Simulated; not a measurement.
# AlAsH2 (triplet): PBE, r2SCAN, PBE0, B3LYP, wB97M-V, B2PLYP over vertical spin and charge gaps, cc-pVTZ, part 2 of 3

Gaussian basis; cc-pVTZ, all electrons in the functionals, frozen cores in the correlation of double hybrids and RPA.

## Step 14: PBE0, charge 0, quintet

Contents of in.yaml:

```yaml
crystal:
  periodic: [false, false, false]
  atoms:
    - {symbol: Al, position_ang: [0.000000, -0.143301, 1.790435]}
    - {symbol: As, position_ang: [0.000000, 0.054308, -0.667817]}
    - {symbol: H, position_ang: [0.000000, 1.258720, 2.580257]}
    - {symbol: H, position_ang: [0.000000, -1.459507, -0.868621]}
basis:
  gaussian: {orbitals: cc-pVTZ}
magnetization: {spin_polarized: true, initial_magnetization: 4}
hamiltonian: {xc: {name: PBE0}}
output: {orbitals: {seedname: orbitals}}
```

Run with:

```bash
$ dft run in.yaml --threads 2 --pin off --events-out ev --progress --plain --max-ram 24576MiB --backend cuda --devices 0, --max-vram 18GiB
```

What it wrote, shortened:

```text
Functional definition: PBE0
  name "PBE0"
  cite "Adamo & Barone, J. Chem. Phys. 110, 6158 (1999) doi:10.1063/1.478522"
  cite "Perdew, Burke & Ernzerhof, Phys. Rev. Lett. 77, 3865 (1996) doi:10.1103/PhysRevLett.77.3865"
  parent pbe
[...]
829 factors; their error is unknown
[...]
mean field -67456.33542611 eV, -2478.9746033632 hartree, gradient 3.8e-5 eV, S^2 6.008455; 0 other end points of the search recorded, 0 dependent functions left out
reference -67456.33545696 eV, -2478.9746044968 hartree; 26, 22 occupied and 79, 83 virtual orbitals, 829 factors
Total energy: -67456.33545696 eV, -2478.9746044968 hartree
```

Wall time 10 s (1 × H100 (card shared with other runs) with 2 threads of AMD EPYC 7R13, shared host); peak host memory 0.78 GiB.

From the report: ⟨S²⟩ of the determinant 6.008 (pure quintet: 6.00).

From charge 0, triplet: +82.6 kcal/mol.

The fields below are evaluated on a grid from the run's orbitals.

Frontier orbitals at PBE0/cc-pVTZ (alpha spin), with the share of their density that lies nearest to each atom:

```
orbital  energy (eV)                      lies on
   HOMO        -3.68  Al1 71 %; H3 14 %; As2 12 %
   LUMO        -0.47   As2 43 %; H4 38 %; H3 11 %
```

ELF in a plane through or near 4 of the atoms.

Ten even steps from '0' (0.00) to '9' (1.00):
```
0000000000000000000000000000
0000000000000011110000000000
0000000000001245542100000000
0000000000002467764200000000
0000001210002578775310000000
0000027762002566544310000000
0000389998201320311221000000
0000599999511205750355310000
0000699999632216571688740000
0000379999535512526999983000
0000148985124741018999993000
0000013533562674269999993000
0000002422462574249999982000
0000002432552663128999860000
0000003575346752002576310000
0000003577777731000121000000
0000002356665410000000000000
0000000234443200000000000000
0000000001110000000000000000
0000000000000000000000000000
```
The map spans 9.8 Å across and 6.8 Å up, centred on the molecule. Atoms in the plane (x, y in Å): Al1 (0.9, 0.6), As2 (-1.1, -0.8), H3 (2.3, -0.2), H4 (-2.1, 0.4).

log10 of the density (e/Å³) in the same plane.

Ten even steps from ' ' (-4.0) to '@' (2.0):
```
                    ......::::::::::::......            
                    ....::::::::::::::::....            
                ....::::::--------------::::..          
            ......::::::----========----::::....        
        ....::::--::------====++++======--::::..        
      ....::------------====++++++++====----::....      
      ..::--====++========++++******++======--::....    
    ....----==++++++++====++**##%%%%++++====----::..    
    ..::--==++******++++++++**%%@@%%**++++++==--::..    
    ..::--==++**********++++++**####******++==--::::    
    ..::--==++++****####****++++**++********====::::    
    ....----==++**##@@@@##**++++++++++****++==--::..    
    ....::--==++**##@@@@##**++++====++++++++==--::..    
    ....::--==++**##%%%%****++==============----::..    
      ..::--====++********++====------------::::..      
      ..::::--==++++++++++++==----::::::::::::....      
        ..::----============--::::::..........          
        ....::------==------::::..........              
          ....::::::::::::::....                        
            ......::::::......                          
```
The map spans 9.8 Å across and 6.8 Å up, centred on the molecule. Atoms in the plane (x, y in Å): Al1 (0.9, 0.6), As2 (-1.1, -0.8), H3 (2.3, -0.2), H4 (-2.1, 0.4).

On the surface of density 0.002 e/bohr³ the electrostatic potential runs from -0.81 V near Al1 to 1.49 V near As2.

The spin density lies nearest to Al1 41 %; As2 41 %; H3 11 %; H4 6 %.

## Step 15: PBE0, charge 1, doublet

Changes to in.yaml since step 14:

```diff
@@ -9,3 +9,4 @@
   gaussian: {orbitals: cc-pVTZ}
-magnetization: {spin_polarized: true, initial_magnetization: 4}
+total_charge: 1
+magnetization: {spin_polarized: true, initial_magnetization: 1}
 hamiltonian: {xc: {name: PBE0}}
```

The command is unchanged.

What it wrote, shortened:

```text
Functional definition: PBE0
  name "PBE0"
  cite "Adamo & Barone, J. Chem. Phys. 110, 6158 (1999) doi:10.1063/1.478522"
  cite "Perdew, Burke & Ernzerhof, Phys. Rev. Lett. 77, 3865 (1996) doi:10.1103/PhysRevLett.77.3865"
  parent pbe
[...]
829 factors; their error is unknown
[...]
mean field -67452.43745037 eV, -2478.8313553969 hartree, gradient 4.0e-5 eV, S^2 0.769093; 2 other end points of the search recorded, 0 dependent functions left out
reference -67452.43748028 eV, -2478.8313564960 hartree; 24, 23 occupied and 81, 82 virtual orbitals, 829 factors
Total energy: -67452.43748028 eV, -2478.8313564960 hartree
```

It took 4.2 s on 1 × H100 (card shared with other runs) with 2 threads of AMD EPYC 7R13, shared host; peak host memory 0.78 GiB.

From the report: ⟨S²⟩ of the determinant 0.769 (pure doublet: 0.75).

From charge 0, triplet: +172.5 kcal/mol.

## Step 16: PBE0, charge 1, quartet

Changes to in.yaml since step 15:

```diff
@@ -10,4 +10,4 @@
 total_charge: 1
-magnetization: {spin_polarized: true, initial_magnetization: 1}
+magnetization: {spin_polarized: true, initial_magnetization: 3}
 hamiltonian: {xc: {name: PBE0}}
-output: {orbitals: {seedname: orbitals}}
+output: {forces: true, orbitals: {seedname: orbitals}}
```

The command is unchanged.

What it wrote, shortened:

```text
Functional definition: PBE0
  name "PBE0"
  cite "Adamo & Barone, J. Chem. Phys. 110, 6158 (1999) doi:10.1063/1.478522"
  cite "Perdew, Burke & Ernzerhof, Phys. Rev. Lett. 77, 3865 (1996) doi:10.1103/PhysRevLett.77.3865"
  parent pbe
[...]
829 factors; their error is unknown
[...]
mean field -67450.74233997 eV, -2478.7690612385 hartree, gradient 1.3e-5 eV, S^2 3.761735; 0 other end points of the search recorded, 0 dependent functions left out
[...]
Total energy: -67450.74237113 eV, -2478.7690623837 hartree
Atom 0 at     0.000000    -0.143301     1.790435 Å, force     0.000000    -0.574703     1.589457 eV/Å
Atom 1 at     0.000000     0.054308    -0.667817 Å, force     0.000000     0.173110    -1.185081 eV/Å
Atom 2 at     0.000000     1.258720     2.580257 Å, force    -0.000000     0.339996    -0.227672 eV/Å
Atom 3 at     0.000000    -1.459507    -0.868621 Å, force    -0.000000     0.061597    -0.176703 eV/Å
Dipole moment:     0.000000    -0.092324     0.527622 e Å
```

Wall time 6 s (1 × H100 (card shared with other runs) with 2 threads of AMD EPYC 7R13, shared host); peak host memory 0.79 GiB.

From the report: ⟨S²⟩ of the determinant 3.762 (pure quartet: 3.75).

From charge 0, triplet: +211.6 kcal/mol.

## Step 17: B3LYP, charge 0, triplet

Changes to in.yaml since step 16:

```diff
@@ -9,5 +9,3 @@
   gaussian: {orbitals: cc-pVTZ}
-total_charge: 1
-magnetization: {spin_polarized: true, initial_magnetization: 3}
-hamiltonian: {xc: {name: PBE0}}
-output: {forces: true, orbitals: {seedname: orbitals}}
+magnetization: {spin_polarized: true, initial_magnetization: 2}
+hamiltonian: {xc: {name: B3LYP}}
```

The command is unchanged.

What it wrote, shortened:

```text
Functional definition: B3LYP
  name "B3LYP"
  cite "Stephens, Devlin, Chabalowski & Frisch, J. Phys. Chem. 98, 11623 (1994) doi:10.1021/j100096a001"
  cite "Becke, Phys. Rev. A 38, 3098 (1988) doi:10.1103/PhysRevA.38.3098"
  cite "Lee, Yang & Parr, Phys. Rev. B 37, 785 (1988) doi:10.1103/PhysRevB.37.785"
  cite "Vosko, Wilk & Nusair, Can. J. Phys. 58, 1200 (1980) doi:10.1139/p80-159"
[...]
813 factors; their error is unknown
[...]
mean field -67472.25038229 eV, -2479.5594672154 hartree, gradient 5.1e-5 eV, S^2 2.005016; 1 other end points of the search recorded, 0 dependent functions left out
reference -67472.25060486 eV, -2479.5594753944 hartree; 25, 23 occupied and 80, 82 virtual orbitals, 813 factors
Total energy: -67472.25060486 eV, -2479.5594753944 hartree
```

Wall time 6 s (1 × H100 (card shared with other runs) with 2 threads of AMD EPYC 7R13, shared host); peak host memory 0.78 GiB.

From the report: ⟨S²⟩ of the determinant 2.005 (pure triplet: 2.00).

## Step 18: B3LYP, charge 0, singlet

Changes to in.yaml since step 17:

```diff
@@ -9,3 +9,3 @@
   gaussian: {orbitals: cc-pVTZ}
-magnetization: {spin_polarized: true, initial_magnetization: 2}
+magnetization: {spin_polarized: true, initial_magnetization: 0}
 hamiltonian: {xc: {name: B3LYP}}
```

Run with:

```bash
$ dft run in.yaml --threads 1 --pin off --events-out ev --progress --plain --max-ram 4096MiB --backend cpu
```

What it wrote, shortened:

```text
Functional definition: B3LYP
  name "B3LYP"
  cite "Stephens, Devlin, Chabalowski & Frisch, J. Phys. Chem. 98, 11623 (1994) doi:10.1021/j100096a001"
  cite "Becke, Phys. Rev. A 38, 3098 (1988) doi:10.1103/PhysRevA.38.3098"
  cite "Lee, Yang & Parr, Phys. Rev. B 37, 785 (1988) doi:10.1103/PhysRevB.37.785"
  cite "Vosko, Wilk & Nusair, Can. J. Phys. 58, 1200 (1980) doi:10.1139/p80-159"
[...]
813 factors; their error is unknown
[...]
mean field -67472.28972497 eV, -2479.5609130321 hartree, gradient 4.8e-6 eV, S^2 0.411552; 13 other end points of the search recorded, 0 dependent functions left out
reference -67472.28994127 eV, -2479.5609209808 hartree; 24, 24 occupied and 81, 81 virtual orbitals, 813 factors
Total energy: -67472.28994127 eV, -2479.5609209808 hartree
```

Wall time 26 s (1 thread of AMD EPYC 7R13, shared host); peak memory 0.39 GiB.

From the report: ⟨S²⟩ of the determinant 0.412 (pure singlet: 0.00).

From charge 0, triplet: -0.9 kcal/mol.

## Step 19: B3LYP, charge 0, quintet

Changes to in.yaml since step 18:

```diff
@@ -9,3 +9,3 @@
   gaussian: {orbitals: cc-pVTZ}
-magnetization: {spin_polarized: true, initial_magnetization: 0}
+magnetization: {spin_polarized: true, initial_magnetization: 4}
 hamiltonian: {xc: {name: B3LYP}}
```

Run with:

```bash
$ dft run in.yaml --threads 2 --pin off --events-out ev --progress --plain --max-ram 24576MiB --backend cuda --devices 0, --max-vram 18GiB
```

What it wrote, shortened:

```text
Functional definition: B3LYP
  name "B3LYP"
  cite "Stephens, Devlin, Chabalowski & Frisch, J. Phys. Chem. 98, 11623 (1994) doi:10.1021/j100096a001"
  cite "Becke, Phys. Rev. A 38, 3098 (1988) doi:10.1103/PhysRevA.38.3098"
  cite "Lee, Yang & Parr, Phys. Rev. B 37, 785 (1988) doi:10.1103/PhysRevB.37.785"
  cite "Vosko, Wilk & Nusair, Can. J. Phys. 58, 1200 (1980) doi:10.1139/p80-159"
[...]
813 factors; their error is unknown
[...]
mean field -67468.46207474 eV, -2479.4202494805 hartree, gradient 5.4e-5 eV, S^2 6.006749; 0 other end points of the search recorded, 0 dependent functions left out
reference -67468.46229846 eV, -2479.4202577020 hartree; 26, 22 occupied and 79, 83 virtual orbitals, 813 factors
Total energy: -67468.46229846 eV, -2479.4202577020 hartree
```

Wall time 9.5 s (1 × H100 (card shared with other runs) with 2 threads of AMD EPYC 7R13, shared host); peak host memory 0.77 GiB.

From the report: ⟨S²⟩ of the determinant 6.007 (pure quintet: 6.00).

From charge 0, triplet: +87.4 kcal/mol.

## Step 20: B3LYP, charge 1, doublet

Changes to in.yaml since step 19:

```diff
@@ -9,3 +9,4 @@
   gaussian: {orbitals: cc-pVTZ}
-magnetization: {spin_polarized: true, initial_magnetization: 4}
+total_charge: 1
+magnetization: {spin_polarized: true, initial_magnetization: 1}
 hamiltonian: {xc: {name: B3LYP}}
```

Same command.

What it wrote, shortened:

```text
Functional definition: B3LYP
  name "B3LYP"
  cite "Stephens, Devlin, Chabalowski & Frisch, J. Phys. Chem. 98, 11623 (1994) doi:10.1021/j100096a001"
  cite "Becke, Phys. Rev. A 38, 3098 (1988) doi:10.1103/PhysRevA.38.3098"
  cite "Lee, Yang & Parr, Phys. Rev. B 37, 785 (1988) doi:10.1103/PhysRevB.37.785"
  cite "Vosko, Wilk & Nusair, Can. J. Phys. 58, 1200 (1980) doi:10.1139/p80-159"
[...]
813 factors; their error is unknown
[...]
mean field -67464.82746967 eV, -2479.2866802078 hartree, gradient 2.7e-5 eV, S^2 0.760562; 2 other end points of the search recorded, 0 dependent functions left out
reference -67464.82769461 eV, -2479.2866884742 hartree; 24, 23 occupied and 81, 82 virtual orbitals, 813 factors
Total energy: -67464.82769461 eV, -2479.2866884742 hartree
```

Run time: 5.5 s. Hardware: 1 × H100 (card shared with other runs) with 2 threads of AMD EPYC 7R13, shared host; peak host memory 0.78 GiB.

From the report: ⟨S²⟩ of the determinant 0.761 (pure doublet: 0.75).

From charge 0, triplet: +171.2 kcal/mol.

## Step 21: B3LYP, charge 1, quartet

Changes to in.yaml since step 20:

```diff
@@ -10,3 +10,3 @@
 total_charge: 1
-magnetization: {spin_polarized: true, initial_magnetization: 1}
+magnetization: {spin_polarized: true, initial_magnetization: 3}
 hamiltonian: {xc: {name: B3LYP}}
```

Launched as before.

What it wrote, shortened:

```text
Functional definition: B3LYP
  name "B3LYP"
  cite "Stephens, Devlin, Chabalowski & Frisch, J. Phys. Chem. 98, 11623 (1994) doi:10.1021/j100096a001"
  cite "Becke, Phys. Rev. A 38, 3098 (1988) doi:10.1103/PhysRevA.38.3098"
  cite "Lee, Yang & Parr, Phys. Rev. B 37, 785 (1988) doi:10.1103/PhysRevB.37.785"
  cite "Vosko, Wilk & Nusair, Can. J. Phys. 58, 1200 (1980) doi:10.1139/p80-159"
[...]
813 factors; their error is unknown
[...]
mean field -67463.00700906 eV, -2479.2197795143 hartree, gradient 3.1e-5 eV, S^2 3.759589; 0 other end points of the search recorded, 0 dependent functions left out
reference -67463.00723226 eV, -2479.2197877167 hartree; 25, 22 occupied and 80, 83 virtual orbitals, 813 factors
Total energy: -67463.00723226 eV, -2479.2197877167 hartree
```

Run time: 4 s. Hardware: 1 × H100 (card shared with other runs) with 2 threads of AMD EPYC 7R13, shared host; peak host memory 0.78 GiB.

From the report: ⟨S²⟩ of the determinant 3.760 (pure quartet: 3.75).

From charge 0, triplet: +213.2 kcal/mol.

## Step 22: wB97M-V, charge 0, triplet

Changes to in.yaml since step 21:

```diff
@@ -9,4 +9,4 @@
   gaussian: {orbitals: cc-pVTZ}
-total_charge: 1
-magnetization: {spin_polarized: true, initial_magnetization: 3}
-hamiltonian: {xc: {name: B3LYP}}
+magnetization: {spin_polarized: true, initial_magnetization: 2}
+hamiltonian: {xc: {name: wB97M-V}}
+output: {forces: true, orbitals: {seedname: orbitals}}
```

Launched as before.

What it wrote:

```text
Functional definition: wB97M-V
  name "wB97M-V"
  cite "Mardirossian & Head-Gordon, J. Chem. Phys. 144, 214110 (2016) doi:10.1063/1.4952647"
  cite "Becke, J. Chem. Phys. 107, 8554 (1997) doi:10.1063/1.475007"
  cite "Vydrov & Van Voorhis, J. Chem. Phys. 133, 244103 (2010) doi:10.1063/1.3521275"
  # Of w^i u^j: cxij and so on, Table III.
  parameter omega = 0.3/bohr
  parameter cx = 0.15
  parameter cx01 = 1.007
  parameter cx10 = 0.259
  parameter css00 = 0.443
  parameter css04 = -1.437
  parameter css10 = -4.535
  parameter css20 = -3.390
  parameter css43 = 4.278
  parameter cos00 = 1.000
  parameter cos10 = 1.358
  parameter cos20 = 2.924
  parameter cos21 = -8.812
  parameter cos60 = -1.390
  parameter cos61 = 9.142
  parameter b = 6.0
  parameter c = 0.01
  gx(w, u) = 1 - cx + cx01*u + cx10*w
  gss(w, u) = css00 + css04*u^4 + css10*w + css20*w^2 + css43*w^4*u^3
  gos(w, u) = cos00 + cos10*w + (cos20 + cos21*u)*w^2 + (cos60 + cos61*u)*w^6
  exchange = spin_sum(e_x_unif_sr(omega)*gx(b97_w, b97_u_x)) + cx*exact_x_sr(omega) + exact_x_lr(omega)
  correlation = spin_sum(e_c_pw_mod_same_spin*gss(b97_w, b97_u_same))
      + integral(e_c_pw_mod_opposite_spin*gos(b97_w_opposite, b97_u_opposite)) + vv10(b, c)
785 factors; their error is unknown
168 factors; integrals over basis functions are off by at most 3.5e-5 eV
mean field evaluation 1: about -67465.5589 eV, gradient 7.0e0 eV
mean field evaluation 2: about -67465.9752 eV, gradient 2.3e0 eV
mean field evaluation 4: about -67466.0421 eV, gradient 3.2e-1 eV
mean field evaluation 8: about -67466.3063 eV, gradient 1.0e-1 eV
mean field evaluation 16: about -67466.3064 eV, gradient 1.5e-4 eV
mean field -67466.30640731 eV, -2479.3410301637 hartree, gradient 4.0e-5 eV, S^2 2.005560; 1 other end points of the search recorded, 0 dependent functions left out
the calculation of the forces begins
reference -67466.30644790 eV, -2479.3410316553 hartree; 25, 23 occupied and 80, 82 virtual orbitals, 785 factors
Total energy: -67466.30644790 eV, -2479.3410316553 hartree
Atom 0 at     0.000000    -0.143301     1.790435 Å, force    -0.000000     0.020940     0.019387 eV/Å
Atom 1 at     0.000000     0.054308    -0.667817 Å, force    -0.000000    -0.117844    -0.012971 eV/Å
Atom 2 at     0.000000     1.258720     2.580257 Å, force     0.000000    -0.031795    -0.030729 eV/Å
Atom 3 at     0.000000    -1.459507    -0.868621 Å, force     0.000000     0.128699     0.024313 eV/Å
Dipole moment:     0.000000    -0.161275     0.098233 e Å
```

It took 6 s on 1 × H100 (card shared with other runs) with 2 threads of AMD EPYC 7R13, shared host; peak host memory 0.87 GiB.

From the report: ⟨S²⟩ of the determinant 2.006 (pure triplet: 2.00).

## Step 23: wB97M-V, charge 0, singlet

Changes to in.yaml since step 22:

```diff
@@ -9,4 +9,4 @@
   gaussian: {orbitals: cc-pVTZ}
-magnetization: {spin_polarized: true, initial_magnetization: 2}
+magnetization: {spin_polarized: true, initial_magnetization: 0}
 hamiltonian: {xc: {name: wB97M-V}}
-output: {forces: true, orbitals: {seedname: orbitals}}
+output: {orbitals: {seedname: orbitals}}
```

Run with:

```bash
$ dft run in.yaml --threads 1 --pin off --events-out ev --progress --plain --max-ram 4096MiB --backend cpu
```

What it wrote, shortened:

```text
Functional definition: wB97M-V
  name "wB97M-V"
  cite "Mardirossian & Head-Gordon, J. Chem. Phys. 144, 214110 (2016) doi:10.1063/1.4952647"
  cite "Becke, J. Chem. Phys. 107, 8554 (1997) doi:10.1063/1.475007"
  cite "Vydrov & Van Voorhis, J. Chem. Phys. 133, 244103 (2010) doi:10.1063/1.3521275"
  # Of w^i u^j: cxij and so on, Table III.
[...]
  gx(w, u) = 1 - cx + cx01*u + cx10*w
[...]
      + integral(e_c_pw_mod_opposite_spin*gos(b97_w_opposite, b97_u_opposite)) + vv10(b, c)
785 factors; their error is unknown
168 factors; integrals over basis functions are off by at most 3.5e-5 eV
[...]
mean field -67466.24580043 eV, -2479.3388029020 hartree, gradient 2.5e-6 eV, S^2 0.848383; 9 other end points of the search recorded, 0 dependent functions left out
reference -67466.24584119 eV, -2479.3388043999 hartree; 24, 24 occupied and 81, 81 virtual orbitals, 785 factors
Total energy: -67466.24584119 eV, -2479.3388043999 hartree
```

Wall time 64 s (1 thread of AMD EPYC 7R13, shared host); peak memory 0.48 GiB.

From the report: ⟨S²⟩ of the determinant 0.848 (pure singlet: 0.00). The determinant is far from a pure spin state, so its energy mixes those of several spin states (harmless only where they are near-degenerate, as at dissociation).

From charge 0, triplet: +1.4 kcal/mol.

## Step 24: wB97M-V, charge 0, quintet

Changes to in.yaml since step 23:

```diff
@@ -9,3 +9,3 @@
   gaussian: {orbitals: cc-pVTZ}
-magnetization: {spin_polarized: true, initial_magnetization: 0}
+magnetization: {spin_polarized: true, initial_magnetization: 4}
 hamiltonian: {xc: {name: wB97M-V}}
```

Run with:

```bash
$ dft run in.yaml --threads 2 --pin off --events-out ev --progress --plain --max-ram 24576MiB --backend cuda --devices 0, --max-vram 18GiB
```

What it wrote, shortened:

```text
Functional definition: wB97M-V
  name "wB97M-V"
  cite "Mardirossian & Head-Gordon, J. Chem. Phys. 144, 214110 (2016) doi:10.1063/1.4952647"
  cite "Becke, J. Chem. Phys. 107, 8554 (1997) doi:10.1063/1.475007"
  cite "Vydrov & Van Voorhis, J. Chem. Phys. 133, 244103 (2010) doi:10.1063/1.3521275"
  # Of w^i u^j: cxij and so on, Table III.
[...]
  gx(w, u) = 1 - cx + cx01*u + cx10*w
[...]
      + integral(e_c_pw_mod_opposite_spin*gos(b97_w_opposite, b97_u_opposite)) + vv10(b, c)
785 factors; their error is unknown
168 factors; integrals over basis functions are off by at most 3.5e-5 eV
[...]
mean field -67462.43045858 eV, -2479.1985916750 hartree, gradient 6.1e-5 eV, S^2 6.007317; 0 other end points of the search recorded, 0 dependent functions left out
reference -67462.43049716 eV, -2479.1985930928 hartree; 26, 22 occupied and 79, 83 virtual orbitals, 785 factors
Total energy: -67462.43049716 eV, -2479.1985930928 hartree
```

Wall time 14 s (1 × H100 (card shared with other runs) with 2 threads of AMD EPYC 7R13, shared host); peak host memory 0.86 GiB.

From the report: ⟨S²⟩ of the determinant 6.007 (pure quintet: 6.00).

From charge 0, triplet: +89.4 kcal/mol.

## Step 25: wB97M-V, charge 1, doublet

Changes to in.yaml since step 24:

```diff
@@ -9,3 +9,4 @@
   gaussian: {orbitals: cc-pVTZ}
-magnetization: {spin_polarized: true, initial_magnetization: 4}
+total_charge: 1
+magnetization: {spin_polarized: true, initial_magnetization: 1}
 hamiltonian: {xc: {name: wB97M-V}}
```

Same command.

What it wrote, shortened:

```text
Functional definition: wB97M-V
  name "wB97M-V"
  cite "Mardirossian & Head-Gordon, J. Chem. Phys. 144, 214110 (2016) doi:10.1063/1.4952647"
  cite "Becke, J. Chem. Phys. 107, 8554 (1997) doi:10.1063/1.475007"
  cite "Vydrov & Van Voorhis, J. Chem. Phys. 133, 244103 (2010) doi:10.1063/1.3521275"
  # Of w^i u^j: cxij and so on, Table III.
[...]
  gx(w, u) = 1 - cx + cx01*u + cx10*w
[...]
      + integral(e_c_pw_mod_opposite_spin*gos(b97_w_opposite, b97_u_opposite)) + vv10(b, c)
785 factors; their error is unknown
168 factors; integrals over basis functions are off by at most 3.5e-5 eV
[...]
mean field -67458.98982229 eV, -2479.0721506235 hartree, gradient 5.0e-5 eV, S^2 0.761990; 2 other end points of the search recorded, 0 dependent functions left out
reference -67458.98986758 eV, -2479.0721522880 hartree; 24, 23 occupied and 81, 82 virtual orbitals, 785 factors
Total energy: -67458.98986758 eV, -2479.0721522880 hartree
```

It took 7 s on 1 × H100 (card shared with other runs) with 2 threads of AMD EPYC 7R13, shared host; peak host memory 0.86 GiB.

From the report: ⟨S²⟩ of the determinant 0.762 (pure doublet: 0.75).

From charge 0, triplet: +168.7 kcal/mol.

(Continued in part 3 of 3.)
